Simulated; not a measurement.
# ZnIn2O4: exchanged sites, part 2 of 4

This session takes ZnIn2O4 and sets out to find the cost of antisite disorder.

DFT PBE, scalar-relativistic, plane waves, PAW. The steps go on from the part before.

### 4 The log goes on: In and Zn exchanged on 3 pairs of sites drawn at random in a supercell of the crystal

The log, continued:

```text
relax step   6: F+E_penalty+E_count = -67139.18340856 eV  Δ(F+E_penalty+E_count) = +5.515e-3 eV  max|allowed force component| = 4.670e-3 eV/Å  Δτ_max = 0.0000 Å  P = -0.013 GPa  Ω = 368.948 Å³  stress off target by 3.75e-2 GPa  SCF on the basis re-selected at this cell (its energy is not comparable with the rows above)  (4 SCF iters)
basis re-selected at this cell: Δ(F+E_penalty+E_count) = +5.515e-3 eV, ΔP = -0.006 GPa vs the last step (what re-selecting the basis moved, of the pressure what is left beyond the Pulay correction that the steps carried, after the strain that the cell walked since its last selection, with what the two solves' SCF thresholds leave and, on support functions, any second-order correction that the steps lacked; it is no measure of the basis error at this ecutwfc). This SCF's stress stands 3.75e-2 GPa from its target on what of the cell is left free (relax.cell.stress_tol is 3.00e-1 GPa) and its largest allowed force component is 4.67e-3 eV/Å (relax.f_tol is 4.00e-2 eV/Å): within both
SCF converged after 4 iterations
Free energy (F): -67139.183409 eV
Harris-Foulkes:  -67139.183409 eV  (|F-HF|=1.44e-9)
Internal energy: -67139.183409 eV  (E = F + TS)
E sigma→0 (E₀):  -67139.183409 eV
Fermi energy:    9.073071 eV
--- Per-component energies (eV) ---
  E_band       = 28.828107
  E_kinetic    = 5270.227148
  E_local      = -20648.700151  (includes V_loc(G=0)·N_el)
  E_nonlocal   = 6220.634633
  E_hartree    = 8180.891599
  E_xc         = -3429.928975
  E_vxc        = -2483.737951  (∫ρ·V_xc dr)
  E_paw        = -43146.791740  (= ΣΔE_a)
  E_vpaw       = -4691.424079  (= ΣTr[D̂ρ^β])
  E_aug_tail   = 0.037248  (compensation charges beyond the density's cutoff)
  E_ewald      = -19585.553172
  E_smearing   = -0.000000  (= −TS)
  E_closure    = 0.000000  (closes the sum)
  Σ components = -67139.183409   (vs F -67139.183409, Δ=0.00e0)
--- Forces (eV/Å), atoms counted from 1 ---
  atom   1  In     0.00255971    -0.00207278    -0.00041752
  atom   2  Zn     0.00076382    -0.00137383    -0.00289984
  atom   3  In    -0.00051299    -0.00061060    -0.00148837
  atom   4  In     0.00024901    -0.00019022    -0.00156001
  atom   5  In     0.00067223     0.00467023    -0.00120637
  atom   6  Zn    -0.00101075    -0.00287468    -0.00093616
  atom   7  Zn    -0.00200815     0.00250790    -0.00100785
  atom   8  In     0.00018341    -0.00085502     0.00308607
  atom   9  In     0.00176990    -0.00197928    -0.00054431
  atom  10  In    -0.00245910     0.00297728     0.00148994
  atom  11  In    -0.00329603    -0.00049804    -0.00155409
  atom  12  Zn     0.00096346     0.00038641     0.00014262
  atom  13  O     -0.00079202    -0.00334686     0.00081262
  atom  14  O      0.00227254     0.00095932    -0.00002307
  atom  15  O      0.00157335    -0.00194362     0.00216327
  atom  16  O     -0.00185500     0.00280330     0.00069567
  atom  17  O      0.00123601    -0.00114159     0.00121226
  atom  18  O      0.00188117    -0.00248575    -0.00039022
  atom  19  O      0.00244819     0.00001862     0.00103037
  atom  20  O     -0.00072185    -0.00221035    -0.00066086
  atom  21  O     -0.00100785    -0.00028982     0.00071578
  atom  22  O     -0.00012729     0.00172947     0.00022328
  atom  23  O     -0.00156890     0.00179116    -0.00094526
  atom  24  O     -0.00043720     0.00125347     0.00317390
  atom  25  O      0.00042118     0.00064413     0.00017180
  atom  26  O     -0.00065096     0.00085706     0.00051005
  atom  27  O      0.00046973     0.00098317    -0.00132386
  atom  28  O     -0.00101977     0.00029474    -0.00047596
  max |Σ_I F_I| component: 6.13e-6 eV/Å
--- Stress (GPa, compression-positive) ---
       -0.009451      -0.008194      -0.020101
       -0.008194      -0.016763       0.019733
       -0.020101       0.019733      -0.012589
  P = ⅓ Tr σ = -0.0129 GPa (-0.129 kbar)
--- Band table (eV) ---
  k-point 0: bands = ["-9.9262", "-9.6141", "-9.5642", "-9.5166", "-9.4206", "-9.1755", "-9.1599", "-9.0339", "-8.9829", "-8.8692", "-8.8466", "-8.7503", "-8.7364", "-8.6757", "-8.6452", "-8.5377", "-5.0843", "-5.0296", "-5.0082", "-4.9966", "-4.9703", "-4.9504", "-4.9263", "-4.9166", "-4.9030", "-4.8736", "-4.8575", "-4.8405", "-4.8253", "-4.8036", "-4.7772", "-4.7338", "-4.7218", "-4.6842", "-4.6608", "-4.6428", "-4.6115", "-4.5783", "-4.5715", "-4.5355", "-4.5158", "-4.4575", "-4.4364", "-4.4247", "-4.4059", "-4.3881", "-4.3597", "-4.3381", "-4.3335", "-4.2975", "-4.1891", "-4.0294", "-3.9228", "-3.8632", "-3.7739", "-3.7345", "2.0224", "2.4243", "2.5320", "2.6505", "2.7495", "2.8600", "2.9473", "3.1173", "3.2301", "3.3447", "3.3746", "3.4392", "3.4617", "3.4930", "3.5467", "3.5711", "3.6022", "3.7177", "3.7308", "3.8251", "3.9123", "3.9331", "4.0082", "4.0301", "4.0793", "4.1449", "4.2020", "4.3427", "4.4417", "4.4728", "4.5187", "4.5998", "4.6810", "4.8362", "4.9146", "4.9897", "5.1281", "5.2155", "5.3630", "5.4253", "5.4975", "5.5808", "5.6850", "5.7860", "5.9111", "6.0145", "6.1371", "6.1835", "6.2635", "6.3841", "6.4531", "6.5609", "6.6382", "6.6684", "6.7825", "6.8924", "6.9430", "6.9677", "7.0732", "7.1029", "7.2047", "7.2217", "7.3699", "7.4792", "7.6071", "7.7839", "7.8462", "7.9266", "10.2082", "11.4674", "11.9820", "12.4029", "12.7597", "13.0909", "13.3479", "13.6301", "13.7301", "13.9525", "14.4761", "14.5814", "14.7300", "14.9626", "15.3134", "15.4319", "15.6740", "15.8738", "16.0987", "16.4041", "16.4816", "16.7842", "16.8917", "17.2624", "17.5260", "17.7299", "17.7951", "17.8616"]
  k-point 1: bands = ["-9.9267", "-9.6140", "-9.5630", "-9.5123", "-9.4231", "-9.1957", "-9.1447", "-9.0444", "-8.9633", "-8.8761", "-8.8370", "-8.7754", "-8.7239", "-8.6702", "-8.6454", "-8.5396", "-5.0820", "-5.0288", "-5.0115", "-4.9951", "-4.9674", "-4.9571", "-4.9267", "-4.9133", "-4.9053", "-4.8699", "-4.8485", "-4.8397", "-4.8254", "-4.8092", "-4.7792", "-4.7440", "-4.7182", "-4.6790", "-4.6693", "-4.6449", "-4.6095", "-4.5777", "-4.5647", "-4.5353", "-4.5055", "-4.4557", "-4.4406", "-4.4291", "-4.3995", "-4.3883", "-4.3660", "-4.3424", "-4.3303", "-4.3011", "-4.2021", "-4.0209", "-3.9061", "-3.8673", "-3.7884", "-3.7283", "2.0510", "2.4058", "2.5338", "2.6270", "2.7267", "2.8080", "3.0688", "3.1086", "3.2515", "3.3308", "3.3668", "3.4074", "3.4389", "3.4879", "3.5383", "3.5843", "3.6040", "3.6739", "3.7420", "3.8012", "3.8874", "3.9446", "4.0028", "4.0598", "4.1101", "4.1481", "4.2508", "4.3725", "4.4098", "4.4978", "4.5829", "4.6207", "4.7052", "4.8295", "4.9179", "4.9508", "5.0152", "5.2103", "5.3740", "5.4169", "5.4720", "5.5567", "5.7161", "5.8058", "5.9191", "6.0560", "6.0728", "6.1877", "6.2379", "6.3262", "6.4920", "6.6225", "6.6473", "6.7170", "6.8218", "6.8553", "6.9156", "7.0007", "7.0183", "7.1069", "7.1645", "7.2636", "7.3445", "7.4995", "7.6314", "7.7542", "7.8304", "7.9412", "10.2073", "11.4523", "12.0098", "12.4075", "12.7866", "13.0861", "13.3155", "13.6147", "13.7656", "13.9760", "14.3580", "14.5148", "14.7974", "14.9963", "15.3166", "15.4588", "15.6533", "15.8751", "16.1255", "16.4061", "16.5743", "16.7595", "16.9699", "17.2385", "17.5416", "17.6730", "17.7401", "17.8675"]
  k-point 2: bands = ["-9.9267", "-9.6140", "-9.5630", "-9.5123", "-9.4230", "-9.1959", "-9.1445", "-9.0444", "-8.9634", "-8.8761", "-8.8370", "-8.7755", "-8.7239", "-8.6702", "-8.6455", "-8.5396", "-5.0820", "-5.0288", "-5.0115", "-4.9951", "-4.9674", "-4.9571", "-4.9267", "-4.9133", "-4.9053", "-4.8699", "-4.8485", "-4.8397", "-4.8255", "-4.8093", "-4.7792", "-4.7440", "-4.7182", "-4.6790", "-4.6693", "-4.6448", "-4.6095", "-4.5778", "-4.5647", "-4.5353", "-4.5055", "-4.4556", "-4.4406", "-4.4291", "-4.3995", "-4.3883", "-4.3660", "-4.3424", "-4.3303", "-4.3011", "-4.2021", "-4.0209", "-3.9061", "-3.8673", "-3.7884", "-3.7284", "2.0510", "2.4060", "2.5338", "2.6269", "2.7267", "2.8081", "3.0686", "3.1085", "3.2515", "3.3309", "3.3669", "3.4075", "3.4389", "3.4879", "3.5386", "3.5843", "3.6040", "3.6740", "3.7420", "3.8011", "3.8872", "3.9445", "4.0029", "4.0598", "4.1103", "4.1479", "4.2509", "4.3725", "4.4096", "4.4977", "4.5831", "4.6209", "4.7049", "4.8292", "4.9180", "4.9506", "5.0152", "5.2104", "5.3740", "5.4169", "5.4720", "5.5568", "5.7162", "5.8057", "5.9190", "6.0560", "6.0728", "6.1879", "6.2379", "6.3264", "6.4920", "6.6227", "6.6474", "6.7169", "6.8218", "6.8552", "6.9156", "7.0008", "7.0183", "7.1070", "7.1645", "7.2636", "7.3446", "7.4994", "7.6315", "7.7542", "7.8304", "7.9411", "10.2076", "11.4524", "12.0096", "12.4074", "12.7866", "13.0860", "13.3156", "13.6146", "13.7658", "13.9760", "14.3580", "14.5152", "14.7971", "14.9965", "15.3168", "15.4585", "15.6535", "15.8755", "16.1257", "16.4060", "16.5748", "16.7598", "16.9696", "17.2388", "17.5410", "17.6728", "17.7398", "17.8673"]
  k-point 3: bands = ["-9.9262", "-9.6141", "-9.5642", "-9.5166", "-9.4206", "-9.1756", "-9.1598", "-9.0339", "-8.9828", "-8.8692", "-8.8466", "-8.7504", "-8.7364", "-8.6758", "-8.6452", "-8.5377", "-5.0843", "-5.0296", "-5.0082", "-4.9966", "-4.9703", "-4.9504", "-4.9263", "-4.9165", "-4.9030", "-4.8736", "-4.8575", "-4.8405", "-4.8254", "-4.8036", "-4.7773", "-4.7338", "-4.7218", "-4.6842", "-4.6609", "-4.6428", "-4.6115", "-4.5783", "-4.5714", "-4.5355", "-4.5159", "-4.4575", "-4.4364", "-4.4247", "-4.4059", "-4.3881", "-4.3597", "-4.3381", "-4.3335", "-4.2975", "-4.1891", "-4.0294", "-3.9228", "-3.8631", "-3.7739", "-3.7346", "2.0224", "2.4243", "2.5320", "2.6505", "2.7496", "2.8602", "2.9473", "3.1171", "3.2302", "3.3447", "3.3745", "3.4393", "3.4619", "3.4931", "3.5468", "3.5710", "3.6023", "3.7176", "3.7308", "3.8250", "3.9122", "3.9329", "4.0081", "4.0301", "4.0792", "4.1449", "4.2020", "4.3427", "4.4418", "4.4729", "4.5187", "4.5997", "4.6808", "4.8360", "4.9146", "4.9897", "5.1281", "5.2155", "5.3630", "5.4252", "5.4976", "5.5809", "5.6850", "5.7860", "5.9109", "6.0144", "6.1370", "6.1835", "6.2637", "6.3840", "6.4535", "6.5611", "6.6384", "6.6684", "6.7824", "6.8923", "6.9429", "6.9677", "7.0732", "7.1032", "7.2046", "7.2218", "7.3698", "7.4792", "7.6072", "7.7839", "7.8462", "7.9265", "10.2084", "11.4676", "11.9818", "12.4028", "12.7595", "13.0909", "13.3480", "13.6298", "13.7303", "13.9526", "14.4761", "14.5817", "14.7297", "14.9629", "15.3134", "15.4319", "15.6739", "15.8740", "16.0987", "16.4042", "16.4819", "16.7841", "16.8919", "17.2623", "17.5264", "17.7293", "17.7945", "17.8611"]
--- Relaxed structure (5 steps of the walk, 5 accepted, 1 SCFs on fresh bases) ---
  F+E_penalty+E_count = -67139.18340856 eV   max|allowed force component| = 4.670e-3 eV/Å   (the final SCF, on the basis selected at the relaxed cell)
  cell:  # Å, volume = 368.9484 Å³
    - [4.506596032062515, 4.507026927885737, -1.4486282502905803e-5]
    - [-4.520636854603576, 4.5210677504267975, 0.0249061414578153]
    - [-0.024920627740318203, 0.02489165517531239, 9.054249471343851]
  atoms:
    - { symbol: In, position: [0.5014340097460103, 0.9984043849519403, 0.2457660806075025] }
    - { symbol: Zn, position: [0.0014593764779173022, 0.49807165722631513, 0.7535436658816917] }
    - { symbol: In, position: [0.5014615331176654, 0.504220786638245, 0.49321727672517773] }
    - { symbol: In, position: [1.0014455715430182, 1.00389467943831, 0.009833307880210041] }
    - { symbol: In, position: [0.7583975509825225, 0.007263136275625489, 0.6233823126189421] }
    - { symbol: Zn, position: [0.24567704776043126, 0.4934604646414008, 0.12537753906756538] }
    - { symbol: Zn, position: [1.0014298889466322, 0.254151830360378, 0.36803589604467285] }
    - { symbol: In, position: [0.5014520983915424, 0.7418451076558218, 0.8822511512574825] }
    - { symbol: In, position: [0.0014396527445282288, 0.741539666838311, 0.37143672108583986] }
    - { symbol: In, position: [0.5014276185694938, 0.25968899981251053, 0.88162502461236] }
    - { symbol: In, position: [0.24442559437825262, 0.007285121674368715, 0.6233892064816864] }
    - { symbol: Zn, position: [0.757371347264161, 0.49340637474506177, 0.12530378385540128] }
    - { symbol: O, position: [0.770234561762433, 0.0007241418570567591, 0.38248761846030743] }
    - { symbol: O, position: [0.26157008508754354, 0.5003322909282194, 0.8819753101863798] }
    - { symbol: O, position: [1.001403048259794, 0.24260045113634976, 0.6172071583805695] }
    - { symbol: O, position: [0.5014070989853707, 0.7249995468186795, 0.12027786771870637] }
    - { symbol: O, position: [1.001431094491226, 0.7634381029082438, 0.6186298370600267] }
    - { symbol: O, position: [0.5015134078825332, 0.2719298227169343, 0.11905506861862024] }
    - { symbol: O, position: [0.23265713897602425, 1.0006976906378193, 0.382493206608815] }
    - { symbol: O, position: [0.7413287556578674, 0.5002964727119035, 0.8819855664050127] }
    - { symbol: O, position: [0.2697238526172372, 0.0011077752878362332, 0.8681680219682071] }
    - { symbol: O, position: [0.769522694221708, 0.4938815456373612, 0.36399675328314707] }
    - { symbol: O, position: [0.5014136232113392, 0.23596773969881013, 0.633986332305104] }
    - { symbol: O, position: [0.001420163914139565, 0.7268684315160188, 0.1321434084089599] }
    - { symbol: O, position: [0.7331567052138184, 1.001093489164085, 0.8681752448807765] }
    - { symbol: O, position: [0.23336200661555143, 0.4938648286883521, 0.36401749825691015] }
    - { symbol: O, position: [0.5014158418087129, 0.7725798877813917, 0.6332464518101127] }
    - { symbol: O, position: [1.0015323925725288, 0.27099583075265093, 0.13737520432981218] }
```

Wall time 35 s (4 threads of Intel Xeon 6975P-C (Granite Rapids), shared host); peak memory 1.4 GiB.

Step by step:

```
step  energy from step 1 (eV/cell)  largest force component (eV/Å)  pressure (GPa)  volume (Å³)
   1                        0.0000                          1.9897            0.40       369.95
   2                       -0.6172                          0.8168           -0.33       370.16
   3                       -0.7727                          0.1843            0.12       368.60
   4                       -0.7888                          0.0538            0.07       368.70
   5                       -0.7894                          0.0045           -0.01       368.95
   6                       -0.7838                          0.0047           -0.01       368.95
```

Step 1 is the start. Step 6 repeats the geometry before on a plane-wave basis chosen anew for that cell, so the energy can jump there without any move; the table keeps such jumps.

| input's cell | before | after | change |
| --- | --- | --- | --- |
| a (Å) | 6.396 | 6.374 | -0.3 % |
| b (Å) | 6.396 | 6.393 | -0.0 % |
| c (Å) | 9.045 | 9.054 | +0.1 % |
| α (°) | 90.00 | 89.55 | -0.45° |
| volume (Å³/atom) | 13.21 | 13.18 | -0.3 % |

Largest move: In10, 0.11 Å, apart from the change of the cell.

(Part 2 of 4 ends here.)
